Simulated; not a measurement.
**BaS: Cu on a Ba site**

A defect calculation: Cu on a Ba site in BaS, supercell of 32 sites, in the charges +1, 0, -1.

Computed with an electronic-structure code (DFT PBE, scalar-relativistic, plane waves, PAW, unless a step's input says otherwise).

3 further runs of the same task are left out: 1 that didn't finish, 2 set aside as unsound or not needed.

## Step 1: The system as given

Symmetry: Fm-3m, No. 225, cubic system. Conventional cell: a = 6.429 Å, b = 6.429 Å, c = 6.429 Å, α = 90.00°, β = 90.00°, γ = 90.00°. Ba (site symmetry m-3m) has 6 S at 3.21 Å as nearest neighbours. Around S (site symmetry m-3m) lie 6 Ba at 3.21 Å.

Coordinates:

```cif
data_structure
_symmetry_space_group_name_H-M 'P 1'
_symmetry_Int_Tables_number 1
_cell_length_a 4.5456
_cell_length_b 4.5456
_cell_length_c 4.5456
_cell_angle_alpha 60.000
_cell_angle_beta 60.000
_cell_angle_gamma 60.000
_cell_volume 66.42
loop_
_atom_site_label
_atom_site_type_symbol
_atom_site_fract_x
_atom_site_fract_y
_atom_site_fract_z
_atom_site_occupancy
Ba1 Ba 0.00000 0.00000 0.00000 1
S1 S 0.50000 0.50000 0.50000 1
```

It goes back to an entry of the Materials Project.

This cell was relaxed beforehand with the same method: volume 33.21 Å³/atom, gap on the mesh 2.23 eV.

The host's static dielectric tensor, from an earlier linear-response run, has a mean of 15.31.

The perfect supercell (rows 1 1 -3; 1 1 1; 1 -3 1 in vectors of this cell) was computed beforehand with the same settings: E(σ→0) = -109693.8125 eV for 32 atoms, gap 2.47 eV on its own mesh.

## Step 2: Setting up the defect

The atom at (0.000, 0.250, 0.750) of the supercell is replaced. The other atoms start on their ideal sites. Its neighbours are 6 S at 3.21 Å.

## Step 3: Charge state 0

input.yaml reads:

```yaml
crystal:
  lattice:
    - [-6.4285179479, -6.4285179479, 6.4285179479]
    - [6.4285179479, 6.4285179479, 6.4285179479]
    - [-6.4285179479, 6.4285179479, -6.4285179479]
  atoms:
    - { symbol: Cu, position: [0.0, 0.25, 0.75], spin: 2.0 }
    - { symbol: Ba, position: [0.25, 0.25, 0.5] }
    - { symbol: Ba, position: [0.0, 0.5, 0.5] }
    - { symbol: Ba, position: [0.5, 0.25, 0.25] }
    - { symbol: Ba, position: [0.25, 0.5, 0.25] }
    - { symbol: Ba, position: [0.0, 0.75, 0.25] }
    - { symbol: Ba, position: [0.75, 0.25, 0.0] }
    - { symbol: Ba, position: [0.5, 0.5, 0.0] }
    - { symbol: Ba, position: [0.25, 0.75, 0.0] }
    - { symbol: Ba, position: [0.0, 0.0, 0.0] }
    - { symbol: Ba, position: [0.75, 0.5, 0.75] }
    - { symbol: Ba, position: [0.5, 0.75, 0.75] }
    - { symbol: Ba, position: [0.25, 0.0, 0.75] }
    - { symbol: Ba, position: [0.75, 0.75, 0.5] }
    - { symbol: Ba, position: [0.5, 0.0, 0.5] }
    - { symbol: Ba, position: [0.75, 0.0, 0.25] }
    - { symbol: S, position: [0.0, 0.5, 0.0] }
    - { symbol: S, position: [0.25, 0.5, 0.75] }
    - { symbol: S, position: [0.0, 0.75, 0.75] }
    - { symbol: S, position: [0.5, 0.5, 0.5] }
    - { symbol: S, position: [0.25, 0.75, 0.5] }
    - { symbol: S, position: [0.0, 0.0, 0.5] }
    - { symbol: S, position: [0.75, 0.5, 0.25] }
    - { symbol: S, position: [0.5, 0.75, 0.25] }
    - { symbol: S, position: [0.25, 0.0, 0.25] }
    - { symbol: S, position: [0.0, 0.25, 0.25] }
    - { symbol: S, position: [0.75, 0.75, 0.0] }
    - { symbol: S, position: [0.5, 0.0, 0.0] }
    - { symbol: S, position: [0.25, 0.25, 0.0] }
    - { symbol: S, position: [0.75, 0.0, 0.75] }
    - { symbol: S, position: [0.5, 0.25, 0.75] }
    - { symbol: S, position: [0.75, 0.25, 0.5] }
  host:
    lattice:
      - [0.0, 3.214258974, 3.214258974]
      - [3.214258974, 0.0, 3.214258974]
      - [3.214258974, 3.214258974, 0.0]
    atoms:
      - { symbol: Ba, position: [0.0, 0.0, 0.0] }
      - { symbol: S, position: [0.5, 0.5, 0.5] }
basis:
  ecutwfc: 420
  xc_grid: 2
kpoints:
  mp_grid: { grid: [2, 2, 2], shift: [0.5, 0.5, 0.5] }
hamiltonian:
  xc: pbe
scf:
  occupations: { method: gaussian, width: 0.01 }
output:
  forces: true
  stress: false
  eigenvalues: true
  populations: true
  charged_corrections:
    defect_position: [0.0, 0.25, 0.75]
    epsilon: [[15.3131, 0.0, 0.0], [0.0, 15.3131, 0.0], [0.0, 0.0, 15.3131]]
magnetization:
  spin_polarized: true
relax:
  adjacent_minimum: "off"
  f_tol: 0.025
  max_steps: 45
```

The run is started by

```console
dft run input.yaml --threads 4 --pin off --max-ram 6144MiB --backend cpu --events-out ev --progress --plain --runs-dir out
```

Standard output (excerpt; [...] marks lines left out):

```text
Warning: RAYON_NUM_THREADS=4 ignored (pool sized by the plan → 4); use --threads N
[...]
Pseudopotentials: kind: paw
Pseudopotential: Cu, paw, valence charge 19, recommended cutoff 420 eV (normal), Cu.paw
Pseudopotential: Ba, paw, valence charge 10, recommended cutoff 420 eV (normal), Ba.paw
Pseudopotential: S, paw, valence charge 6, recommended cutoff 420 eV (normal), S.paw
Functional definition: PBE
[...]
Crystal: 32 atoms, lattice volume = 1062.656 Å³
Basis set: ecut = 420 eV, 20833 PW (Γ), exchange–correlation on 150×150×150 points (8 copies of the dense FFT grid, shifted against one another)
Bands: 166, of which v1, the nominal top of the filled ones, is band 133 counted from 1 (132 counted from 0)
[...]
spin-set hold released at iteration 13 (site moments contracting): the magnetisation degrees of freedom join the quasi-Newton model from the next iteration; the mixer history was flushed
[...]
relax step   1: F+E_penalty+E_count = -110362.40214495 eV  Δ(F+E_penalty+E_count) = +0.000e0 eV  max|allowed force component| = 2.300e-1 eV/Å  Δτ_max = 0.0000 Å  (20 SCF iters, dr2 threshold 1.56e-5 eV, accepted)
[...]
Starting moments: Σ|m| = 2 μB on 1 of 32 sites; this step starts from the density that it was given
[...]
SCF iter   1: F=—  HF=-110362.542874 eV  |F-HF|=—  |Δ(HF+E_count)|=         —  Δρ=3.13e-3 (↑1.21e-3 ↓3.13e-3)  dr2=2.14e-1  dr2_m=1.69e-2  M=1.000 μB ∫|m|=1.111 μB  β_m=0.30  ethr=7.84e-5  ⟨swp⟩=1.0  Hψ=2446  notcnv=0  defer=99
[...]
spin=Collinear: Resta preconditioning applied to the charge; magnetization (m = ρ↑ − ρ↓) channel mixes plain (no charge-response kernel on spin).
```

## Step 4: The output, continued: Cu on a Ba site (a), charge +0, atoms relaxed at the host's cell

The log, continued (excerpt; [...] marks lines left out):

```text
SCF iter   2: F=—  HF=-110362.534080 eV  |F-HF|=—  |Δ(HF+E_count)|=   8.79e-3  Δρ=5.60e-3 (↑1.13e-3 ↓5.60e-3)  dr2=6.09e-1  dr2_m=5.75e-2  M=0.983 μB ∫|m|=1.067 μB  β_m=0.19  ethr=7.84e-5  ⟨swp⟩=2.0  Hψ=1125  notcnv=0  defer=99  recentre
[...]
  atom   1  Cu     0.00000000    -0.00000000     0.00000000
  atom   2  Ba    -0.00000000    -0.00310780     0.00310780
  atom   3  Ba     0.00310780    -0.00000000     0.00310780
  atom   4  Ba    -0.00000000    -0.00000000     0.00000000
  atom   5  Ba    -0.00310780     0.00310780     0.00000000
  atom   6  Ba    -0.00000000     0.00000000    -0.00000000
  atom   7  Ba     0.00000000     0.00310780    -0.00310780
  atom   8  Ba    -0.00310780    -0.00000000     0.00310780
[...]
--- Band table (eV) ---
```

## Step 5: More of the same log: Cu on a Ba site (a), charge +0, atoms relaxed at the host's cell

The log, continued (excerpt; [...] marks lines left out):

```text
[...]
--- Relaxed structure (4 steps of the walk, 4 accepted, 0 SCFs on fresh bases) ---
  F+E_penalty+E_count = -110362.56895755 eV   max|allowed force component| = 1.724e-2 eV/Å
  atoms:
    - { symbol: Cu, position: [0.0, 0.24999999999999994, 0.75] }
    - { symbol: Ba, position: [0.24709741908245608, 0.25, 0.5029025809175439] }
    - { symbol: Ba, position: [-4.336808689942018e-19, 0.4970974190824561, 0.5029025809175439] }
[...]
    19      S      7.3165     0.0009
    20      S      7.3165     0.0009
    21      S      7.1936     0.1210
    22      S      7.3165     0.0009
    23      S      7.3194     0.0002
    24      S      7.3165     0.0009
    25      S      7.3194     0.0002
    26      S      7.3165     0.0009
    27      S      7.3165     0.0009
    28      S      7.1936     0.1210
    29      S      7.1936     0.1210
    30      S      7.3194     0.0002
    31      S      7.1936     0.1210
  spilling = 0.016376 (of n_electrons = 265.000000)
```

Run time: 38 s. Hardware: 4 threads of AMD EPYC 9R45 (Zen 5), shared host; peak memory 3.4 GiB.

The steps of the relaxation:

| step | energy from step 1 (eV/cell) | largest force component (eV/Å) |
| --- | --- | --- |
| 1 | 0.0000 | 0.2300 |
| 2 | -0.1130 | 0.1742 |
| 3 | -0.1668 | 0.0173 |
| 4 | -0.1668 | 0.0172 |

Step 1 is the start. Step 4 solves the same geometry again.

The largest move, 0.15 Å, is shared by several atoms, S30 among them.

Total moment 1.00 μB. The largest moments inside atomic spheres (μB): Cu1 (0.31), S29 (0.09), S22 (0.09), S18 (0.09), S30 (0.09), S32 (0.09).

## Step 6: Charge 0, second spin start

From the relaxed positions the run starts again with a total moment of 3 μB; the lower of the two states is kept.

input.yaml reads:

```yaml
crystal:
  lattice:
    - [-6.4285179479, -6.4285179479, 6.4285179479]
    - [6.4285179479, 6.4285179479, 6.4285179479]
    - [-6.4285179479, 6.4285179479, -6.4285179479]
  atoms:
    - { symbol: Cu, position: [0.0, 0.25, 0.75], spin: 3.0 }
    - { symbol: Ba, position: [0.2470974191, 0.25, 0.5029025809] }
    - { symbol: Ba, position: [0.0, 0.4970974191, 0.5029025809] }
    - { symbol: Ba, position: [0.5, 0.25, 0.25] }
    - { symbol: Ba, position: [0.2470974191, 0.4970974191, 0.2441948382] }
    - { symbol: Ba, position: [0.0, 0.75, 0.25] }
    - { symbol: Ba, position: [0.7529025809, 0.25, -0.0029025809] }
    - { symbol: Ba, position: [0.4941948382, 0.4970974191, -0.0029025809] }
    - { symbol: Ba, position: [0.2470974191, 0.7441948382, -0.0029025809] }
    - { symbol: Ba, position: [0.0, 0.0029025809, -0.0029025809] }
    - { symbol: Ba, position: [0.7529025809, 0.4970974191, 0.75] }
    - { symbol: Ba, position: [0.5, 0.75, 0.75] }
    - { symbol: Ba, position: [0.2470974191, 0.0029025809, 0.75] }
    - { symbol: Ba, position: [0.7529025809, 0.7558051618, 0.5029025809] }
    - { symbol: Ba, position: [0.5058051618, 0.0029025809, 0.5029025809] }
    - { symbol: Ba, position: [0.7529025809, 0.0029025809, 0.2558051618] }
    - { symbol: S, position: [0.0, 0.4882845071, -0.0117154929] }
    - { symbol: S, position: [0.2382845071, 0.4882845071, 0.75] }
    - { symbol: S, position: [0.0, 0.75, 0.75] }
    - { symbol: S, position: [0.5, 0.5, 0.5] }
    - { symbol: S, position: [0.25, 0.75, 0.5] }
    - { symbol: S, position: [0.0, 0.0117154929, 0.5117154929] }
    - { symbol: S, position: [0.75, 0.5, 0.25] }
    - { symbol: S, position: [0.5, 0.75, 0.25] }
    - { symbol: S, position: [0.25, 0.0, 0.25] }
    - { symbol: S, position: [0.0, 0.25, 0.25] }
    - { symbol: S, position: [0.75, 0.75, 0.0] }
    - { symbol: S, position: [0.5, 0.0, 0.0] }
    - { symbol: S, position: [0.2382845071, 0.25, -0.0117154929] }
    - { symbol: S, position: [0.7617154929, 0.0117154929, 0.75] }
    - { symbol: S, position: [0.5, 0.25, 0.75] }
    - { symbol: S, position: [0.7617154929, 0.25, 0.5117154929] }
  host:
    lattice:
      - [0.0, 3.214258974, 3.214258974]
      - [3.214258974, 0.0, 3.214258974]
      - [3.214258974, 3.214258974, 0.0]
    atoms:
      - { symbol: Ba, position: [0.0, 0.0, 0.0] }
      - { symbol: S, position: [0.5, 0.5, 0.5] }
basis:
  ecutwfc: 420
  xc_grid: 2
kpoints:
  mp_grid: { grid: [2, 2, 2], shift: [0.5, 0.5, 0.5] }
hamiltonian:
  xc: pbe
scf:
  occupations: { method: gaussian, width: 0.01 }
output:
  forces: true
  stress: false
  eigenvalues: true
  populations: true
  charged_corrections:
    defect_position: [0.0, 0.25, 0.75]
    epsilon: [[15.3131, 0.0, 0.0], [0.0, 15.3131, 0.0], [0.0, 0.0, 15.3131]]
  write_density: true
  write_potential: true
  elf: true
  volumetric_format: npy
magnetization:
  spin_polarized: true
relax:
  adjacent_minimum: "off"
  f_tol: 0.025
  max_steps: 45
```

The run is started by

```console
dft run input.yaml --threads 4 --pin off --max-ram 6144MiB --backend cpu --events-out ev --progress --plain --runs-dir out
```

Standard output (excerpt; [...] marks lines left out):

```text
Warning: RAYON_NUM_THREADS=4 ignored (pool sized by the plan → 4); use --threads N
[...]
[... 5 set-up lines as earlier in the session ...]
[...]
Crystal: 32 atoms, lattice volume = 1062.656 Å³
[...]
WARN: the starting moments were not kept: the SCF closed with an absolute magnetisation of 1.2e-4 μB, where they sum to 3 μB in size (1 site). That is at most 0.1 of that sum. Measured as dr2_m measures the in/out step, that magnetisation stands 4.8e-9 eV from none, at or under the [...]
relax step   2: F+E_penalty+E_count = -110362.54403591 eV  Δ(F+E_penalty+E_count) = -2.326e-6 eV  max|allowed force component| = 7.510e-3 eV/Å  Δτ_max = 0.0000 Å  (5 SCF iters, accepted)
SCF converged after 5 iterations
Magnetization: 0.0000 μB (132.5000 up, 132.5000 down)
Absolute magnetization: 0.0000 μB (∫|ρ↑−ρ↓|, with the PAW one-centre terms)
Spin contamination: 0.0000 ħ² per cell (⟨S²⟩ above its minimum at these occupations)
[...]
Free energy (F): -110362.544036 eV
[...]
E sigma→0 (E₀):  -110362.544036 eV
Fermi energy:    5.487265 eV
[...]
```

## Step 7: The log goes on: Cu on a Ba site (a), charge +0, atoms relaxed at the host's cell, started again with a moment of 3 muB

Output, continued:

```text
  E_vpaw       = -1092.565603  (= ΣTr[D̂ρ^β])
  E_aug_tail   = 0.000296  (compensation charges beyond the density's cutoff)
  E_ewald      = -14629.792017
  E_smearing   = -0.000000  (= −TS)
  E_closure    = 0.000000  (closes the sum)
  Σ components = -110362.544036   (vs F -110362.544036, Δ=0.00e0)
--- Forces (eV/Å), atoms counted from 1 ---
  atom   1  Cu     0.00000000    -0.00000000     0.00000000
  atom   2  Ba     0.00000000    -0.00352818     0.00352818
  atom   3  Ba     0.00352818    -0.00000000     0.00352818
  atom   4  Ba    -0.00000000    -0.00000000    -0.00000000
  atom   5  Ba    -0.00352818     0.00352818     0.00000000
  atom   6  Ba    -0.00000000     0.00000000    -0.00000000
  atom   7  Ba    -0.00000000     0.00352818    -0.00352818
  atom   8  Ba    -0.00352818    -0.00000000     0.00352818
  atom   9  Ba     0.00000000     0.00352818     0.00352818
  atom  10  Ba    -0.00352818     0.00000000    -0.00352818
  atom  11  Ba     0.00352818     0.00352818    -0.00000000
  atom  12  Ba    -0.00000000     0.00000000     0.00000000
  atom  13  Ba    -0.00352818    -0.00352818    -0.00000000
  atom  14  Ba    -0.00000000    -0.00352818    -0.00352818
  atom  15  Ba     0.00352818    -0.00000000    -0.00352818
  atom  16  Ba     0.00352818    -0.00352818     0.00000000
  atom  17  S      0.00000000     0.00750990     0.00000000
  atom  18  S      0.00000000    -0.00000000     0.00750990
  atom  19  S     -0.00000000     0.00000000     0.00000000
  atom  20  S      0.00000000     0.00000000     0.00000000
  atom  21  S      0.00000000    -0.00000000     0.00000000
  atom  22  S     -0.00000000    -0.00750990     0.00000000
  atom  23  S      0.00000000    -0.00000000    -0.00000000
  atom  24  S     -0.00000000     0.00000000    -0.00000000
  atom  25  S      0.00000000    -0.00000000    -0.00000000
  atom  26  S     -0.00000000     0.00000000    -0.00000000
  atom  27  S      0.00000000    -0.00000000     0.00000000
  atom  28  S      0.00000000     0.00000000     0.00000000
  atom  29  S     -0.00750990     0.00000000     0.00000000
  atom  30  S     -0.00000000     0.00000000    -0.00750990
  atom  31  S     -0.00000000    -0.00000000     0.00000000
  atom  32  S      0.00750990     0.00000000    -0.00000000
  max |Σ_I F_I| component: 7.81e-18 eV/Å
--- Band table (eV) ---
[... 4 lines left out ...]
--- Relaxed structure (2 steps of the walk, 2 accepted, 0 SCFs on fresh bases) ---
  F+E_penalty+E_count = -110362.54403591 eV   max|allowed force component| = 7.510e-3 eV/Å
  atoms:
    - { symbol: Cu, position: [0.0, 0.24999999999999994, 0.75] }
    - { symbol: Ba, position: [0.2470974191, 0.25000000000000006, 0.5029025809] }
    - { symbol: Ba, position: [0.0, 0.49709741910000005, 0.5029025809] }
    - { symbol: Ba, position: [0.5, 0.25000000000000006, 0.25] }
    - { symbol: Ba, position: [0.24709741910000005, 0.49709741910000005, 0.2441948382] }
    - { symbol: Ba, position: [0.0, 0.75, 0.24999999999999994] }
    - { symbol: Ba, position: [0.7529025809, 0.24999999999999994, -0.0029025809000000347] }
    - { symbol: Ba, position: [0.4941948382, 0.4970974191, -0.0029025809000000004] }
    - { symbol: Ba, position: [0.2470974191, 0.7441948382000001, -0.0029025809000000347] }
    - { symbol: Ba, position: [0.0, 0.0029025809000000004, -0.0029025809000000004] }
    - { symbol: Ba, position: [0.7529025809000001, 0.49709741910000005, 0.7500000000000001] }
    - { symbol: Ba, position: [0.49999999999999994, 0.75, 0.7500000000000001] }
    - { symbol: Ba, position: [0.24709741909999994, 0.002902580900000007, 0.75] }
    - { symbol: Ba, position: [0.7529025808999998, 0.7558051617999999, 0.5029025809] }
    - { symbol: Ba, position: [0.5058051618000001, 0.002902580900000009, 0.5029025809000001] }
    - { symbol: Ba, position: [0.7529025809000001, 0.002902580900000007, 0.2558051618000001] }
    - { symbol: S, position: [0.0, 0.4882845071, -0.011715492900000013] }
    - { symbol: S, position: [0.23828450709999996, 0.48828450709999993, 0.75] }
    - { symbol: S, position: [0.0, 0.7500000000000001, 0.7500000000000001] }
    - { symbol: S, position: [0.5, 0.5, 0.5] }
    - { symbol: S, position: [0.24999999999999997, 0.75, 0.49999999999999994] }
    - { symbol: S, position: [0.0, 0.01171549290000004, 0.5117154929] }
    - { symbol: S, position: [0.75, 0.49999999999999994, 0.25] }
    - { symbol: S, position: [0.49999999999999994, 0.75, 0.25] }
    - { symbol: S, position: [0.25, 0.0, 0.25] }
    - { symbol: S, position: [0.0, 0.25, 0.25] }
    - { symbol: S, position: [0.7500000000000001, 0.7500000000000001, 0.0] }
    - { symbol: S, position: [0.5, 0.0, 0.0] }
    - { symbol: S, position: [0.2382845071, 0.25, -0.011715492900000003] }
    - { symbol: S, position: [0.7617154929000001, 0.011715492899999954, 0.7500000000000001] }
    - { symbol: S, position: [0.5, 0.25000000000000006, 0.75] }
    - { symbol: S, position: [0.7617154929, 0.24999999999999997, 0.5117154929] }
--- Löwdin populations: 32 sites ---
  site symbol       q [e]    m [muB]
     0     Cu     18.3518    -0.0000
     1     Ba      8.3992     0.0000
     2     Ba      8.3992     0.0000
     3     Ba      8.4008    -0.0000
     4     Ba      8.3992     0.0000
     5     Ba      8.4008    -0.0000
     6     Ba      8.3992     0.0000
     7     Ba      8.3992     0.0000
     8     Ba      8.3992     0.0000
     9     Ba      8.3992     0.0000
    10     Ba      8.3992     0.0000
    11     Ba      8.4008    -0.0000
    12     Ba      8.3992     0.0000
    13     Ba      8.3992     0.0000
    14     Ba      8.3992     0.0000
    15     Ba      8.3992     0.0000
    16      S      7.1901     0.0000
    17      S      7.1901     0.0000
    18      S      7.3195    -0.0000
    19      S      7.3167     0.0000
    20      S      7.3167     0.0000
    21      S      7.1901     0.0000
    22      S      7.3167     0.0000
    23      S      7.3195    -0.0000
    24      S      7.3167     0.0000
    25      S      7.3195    -0.0000
    26      S      7.3167     0.0000
    27      S      7.3167     0.0000
    28      S      7.1901     0.0000
    29      S      7.1901     0.0000
    30      S      7.3195    -0.0000
    31      S      7.1901     0.0000
  spilling = 0.016366 (of n_electrons = 265.000000)
```

Wall time 31 s (4 threads of AMD EPYC 9R45 (Zen 5), shared host); peak memory 3.3 GiB.

Step by step:

| step | energy from step 1 (eV/cell) | largest force component (eV/Å) |
| --- | --- | --- |
| 1 | 0.0000 | 0.0076 |
| 2 | 0.0000 | 0.0075 |

Step 1 is the start. Step 2 solves the same geometry again.

For the maps the cell is shifted so that the defect's site lies at its middle.

Density in a lattice plane of the grid's cell (edges 11.13 and 11.13 Å, at 0.500 of the third edge), which holds Cu and Ba and S.

Ten even steps from ' ' (-0.04 e/Å³) to '@' (70.50 e/Å³):
```
                                                
                                                
                                                
                                                
                                                
                                                
                                                
                                                
                                                
                      ..@@..                    
                                                
                                                
                                                
                                                
                                                
                                                
                                                
                                                
                                                
                                                
```
Columns run along the first of these edges and rows up along the second, over one cell in 24 and 20 even steps from the bottom left corner. Atoms in the plane (fractional): Cu at (0.50, 0.50), Ba at (0.75, 0.25), Ba at (0.00, 0.00), Ba at (0.25, 0.75), S at (0.50, 0.00), S at (0.74, 0.74), S at (0.00, 0.50), S at (0.26, 0.26).

ELF in the same plane.

Values, 12 rows by 12 columns:
```
0.87 0.18 0.03 0.02 0.11 0.81 0.86 0.57 0.03 0.23 0.07 0.80
0.02 0.03 0.14 0.87 0.77 0.10 0.30 0.03 0.58 0.84 0.68 0.07
0.01 0.02 0.87 0.04 0.87 0.02 0.01 0.31 0.86 0.01 0.84 0.23
0.32 0.11 0.77 0.87 0.22 0.03 0.05 0.28 0.83 0.86 0.58 0.03
0.86 0.81 0.10 0.02 0.03 0.08 0.15 0.10 0.28 0.31 0.03 0.57
0.02 0.86 0.30 0.01 0.05 0.15 0.93 0.15 0.05 0.01 0.30 0.86
0.86 0.57 0.03 0.31 0.28 0.10 0.15 0.08 0.03 0.02 0.10 0.81
0.32 0.03 0.58 0.86 0.83 0.28 0.05 0.03 0.22 0.87 0.77 0.11
0.01 0.23 0.84 0.01 0.86 0.31 0.01 0.02 0.87 0.04 0.87 0.02
0.02 0.07 0.68 0.84 0.58 0.03 0.30 0.10 0.77 0.87 0.14 0.03
0.87 0.80 0.07 0.23 0.03 0.57 0.86 0.81 0.11 0.02 0.03 0.18
0.05 0.87 0.02 0.01 0.32 0.86 0.02 0.86 0.32 0.01 0.02 0.87
```
Columns run along the first of these edges and rows up along the second, over one cell in 12 and 12 even steps from the bottom left corner. Atoms in the plane (fractional): Cu at (0.50, 0.50), Ba at (0.75, 0.25), Ba at (0.00, 0.00), Ba at (0.25, 0.75), S at (0.50, 0.00), S at (0.74, 0.74), S at (0.00, 0.50), S at (0.26, 0.26).

Both are smooth fields of the valence electrons: close to the nuclei they are not physical.

Maxima of ELF outside the ion cores: 0.88 in the shell around S, 0.9 Å from S.

This start ends 24 meV above the first, with 0.00 μB against 1.00; the first stands.

(Part 1 of 4 ends here.)
